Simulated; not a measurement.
# ZrF+ (quintet): correlated methods under varied settings, part 2 of 2

Gaussian basis; the settings change from run to run. The steps go on from the part before.

## Step 3: HF/def2-SVP

in.yaml

```yaml
crystal:
  periodic: [false, false, false]
  atoms:
    - {symbol: Zr, position_ang: [0.000000, 0.000000, 0.000000]}
    - {symbol: F, position_ang: [0.000000, 0.000000, 1.888800]}
basis:
  gaussian: {orbitals: def2-SVP, fitting: {mean_field: def2-universal-jkfit}}
total_charge: 1
magnetization: {spin_polarized: false, initial_magnetization: 4}
hamiltonian: {xc: hf}
output: {forces: true, orbitals: {seedname: orbitals}}
```

Run with:

```
dft run in.yaml --threads 1 --pin off --events-out ev --progress --plain --max-ram 2393MiB
```

Standard output:

```text
Functional definition: HF
  name "HF"
  cite "Fock, Z. Phys. 61, 126 (1930) doi:10.1007/BF01340294"
  parent pbe
  exchange = exact_x
  correlation = 0
332 factors; integrals over basis functions are off by at most 8.6e-2 eV
mean field evaluation 1: about -3954.3391 eV, gradient 2.9e1 eV
mean field evaluation 2: about -3956.2887 eV, gradient 1.6e1 eV
mean field evaluation 4: about -3956.9574 eV, gradient 3.6e-1 eV
mean field evaluation 8: about -3957.0530 eV, gradient 7.1e-1 eV
mean field evaluation 16: about -3957.5721 eV, gradient 5.2e-3 eV
mean field evaluation 32: about -3957.5702 eV, gradient 8.2e-1 eV
mean field evaluation 64: about -3957.9258 eV, gradient 6.4e-2 eV
mean field evaluation 96: about -3957.9275 eV, gradient 5.7e-3 eV
mean field evaluation 128: about -3957.7578 eV, gradient 2.4e0 eV
mean field evaluation 160: about -3957.5251 eV, gradient 4.0e-1 eV
mean field evaluation 192: about -3957.8269 eV, gradient 4.3e-2 eV
mean field evaluation 224: about -3957.4860 eV, gradient 8.3e-1 eV
mean field evaluation 256: about -3957.2767 eV, gradient 3.3e-1 eV
mean field evaluation 288: about -3957.8262 eV, gradient 8.9e-2 eV
mean field evaluation 320: about -3956.8831 eV, gradient 9.4e-2 eV
mean field evaluation 352: about -3956.9575 eV, gradient 3.6e-1 eV
mean field evaluation 384: about -3957.5599 eV, gradient 9.3e-1 eV
mean field -3957.92807646 eV, -145.4511740300 hartree, gradient 3.6e-9 eV, S^2 6.000000; 17 other end points of the search recorded, 0 dependent functions left out
the calculation of the forces begins
reference -3957.92807646 eV, -145.4511740300 hartree; 12, 8 occupied and 33, 37 virtual orbitals, 332 factors
Total energy: -3957.92807646 eV, -145.4511740300 hartree
Atom 0 at     0.000000     0.000000     0.000000 Å, force     0.000000    -0.000000    -9.444539 eV/Å
Atom 1 at     0.000000     0.000000     1.888800 Å, force    -0.000000     0.000000     9.444539 eV/Å
Dipole moment:     0.003339     0.000000    -0.076472 e Å
```

It took 3 s on 1 thread of Arm Neoverse V1, shared host.

## Step 4: CASSCF(6,8)/def2-SVP

in.yaml

```yaml
crystal:
  periodic: [false, false, false]
  atoms:
    - {symbol: Zr, position_ang: [0.000000, 0.000000, 0.000000]}
    - {symbol: F, position_ang: [0.000000, 0.000000, 1.888800]}
basis:
  gaussian: {orbitals: def2-SVP}
total_charge: 1
magnetization: {spin_polarized: false, initial_magnetization: 4}
correlation: {active_space: {window: {electrons: 6, orbitals: 8}}}
scf: {lower_state_search: full}
```

The command is unchanged.

Standard output:

```text
Functional definition: HF
  name "HF"
  cite "Fock, Z. Phys. 61, 126 (1930) doi:10.1007/BF01340294"
  parent pbe
  exchange = exact_x
  correlation = 0
456 factors; integrals over basis functions are off by at most 8.1e-4 eV
mean field evaluation 1: about -3954.2644 eV, gradient 2.9e1 eV
mean field evaluation 2: about -3954.4136 eV, gradient 2.9e1 eV
mean field evaluation 4: about -3956.9365 eV, gradient 1.6e0 eV
mean field evaluation 8: about -3956.9613 eV, gradient 1.4e-1 eV
mean field evaluation 16: about -3957.0576 eV, gradient 7.3e-1 eV
mean field evaluation 32: about -3957.5740 eV, gradient 6.3e-3 eV
mean field evaluation 64: about -3957.8418 eV, gradient 6.5e-1 eV
mean field evaluation 96: about -3957.5890 eV, gradient 1.3e-1 eV
mean field evaluation 128: about -3957.6896 eV, gradient 1.7e-1 eV
mean field evaluation 160: about -3957.8403 eV, gradient 1.3e-1 eV
mean field evaluation 192: about -3957.8290 eV, gradient 1.5e-6 eV
mean field evaluation 224: about -3957.8822 eV, gradient 3.9e-1 eV
mean field evaluation 256: about -3957.9295 eV, gradient 6.8e-2 eV
mean field evaluation 288: about -3957.7251 eV, gradient 3.1e-1 eV
mean field evaluation 320: about -3957.8983 eV, gradient 2.6e0 eV
mean field evaluation 352: about -3957.8955 eV, gradient 1.1e0 eV
mean field evaluation 384: about -3957.9291 eV, gradient 5.1e-2 eV
mean field evaluation 416: about -3957.6494 eV, gradient 1.3e0 eV
mean field evaluation 448: about -3956.0123 eV, gradient 9.8e0 eV
mean field evaluation 480: about -3957.9299 eV, gradient 6.3e-2 eV
mean field evaluation 512: about -3957.9298 eV, gradient 5.0e-2 eV
mean field evaluation 544: about -3957.4701 eV, gradient 1.2e-1 eV
mean field evaluation 576: about -3957.9299 eV, gradient 1.2e-2 eV
mean field evaluation 608: about -3955.4449 eV, gradient 2.7e1 eV
mean field evaluation 640: about -3956.8686 eV, gradient 1.1e0 eV
mean field evaluation 672: about -3957.7025 eV, gradient 1.9e-1 eV
mean field evaluation 704: about -3957.7028 eV, gradient 4.4e-5 eV
mean field evaluation 736: about -3880.0473 eV, gradient 6.6e1 eV
mean field evaluation 768: about -3956.4083 eV, gradient 5.4e-4 eV
mean field evaluation 800: about -3957.4360 eV, gradient 1.6e0 eV
mean field evaluation 832: about -3957.5892 eV, gradient 1.2e-1 eV
mean field evaluation 864: about -3956.4083 eV, gradient 6.8e-4 eV
mean field evaluation 896: about -3957.8665 eV, gradient 1.3e-1 eV
mean field -3957.92994408 eV, -145.4512426636 hartree, gradient 1.3e-6 eV, S^2 6.000000; 44 other end points of the search recorded, 0 dependent functions left out
reference -3957.92994408 eV, -145.4512426636 hartree; 12, 8 occupied and 33, 37 virtual orbitals, 456 factors
state -3958.63067833 eV, -145.4769941723 hartree
Total energy: -3958.63067833 eV, -145.4769941723 hartree
```

It took 48 s on 1 thread of Arm Neoverse V1, shared host.

From the report: 448 determinants; active occupations 1.99, 1.00, 1.00, 1.00, 1.00, 0.01, 0.00, 0.00.

## Step 5: All runs side by side

```csv
level,correlated,functions,energy (eV),time
BCCD on ROHF/def2-SVP,outside noble gas,45,-3962.6802,40 s
HF/def2-SVP,,45,-3957.9281,3 s
"CASSCF(6,8)/def2-SVP",,45,-3958.6307,48 s
```

## Step 6: What came out

This closing draws on all 2 parts.

| quantity | value |
| --- | --- |
| runs | 3 |
| quickest | HF/def2-SVP, 3 s |
| slowest | CASSCF(6,8)/def2-SVP, 48 s |

What this shows: Total energies in different bases, with other cores or another treatment of relativity can't be set against each other. CASSCF(6,8)/def2-SVP took 16 times as long as HF/def2-SVP; the jobs differ in more than the method.
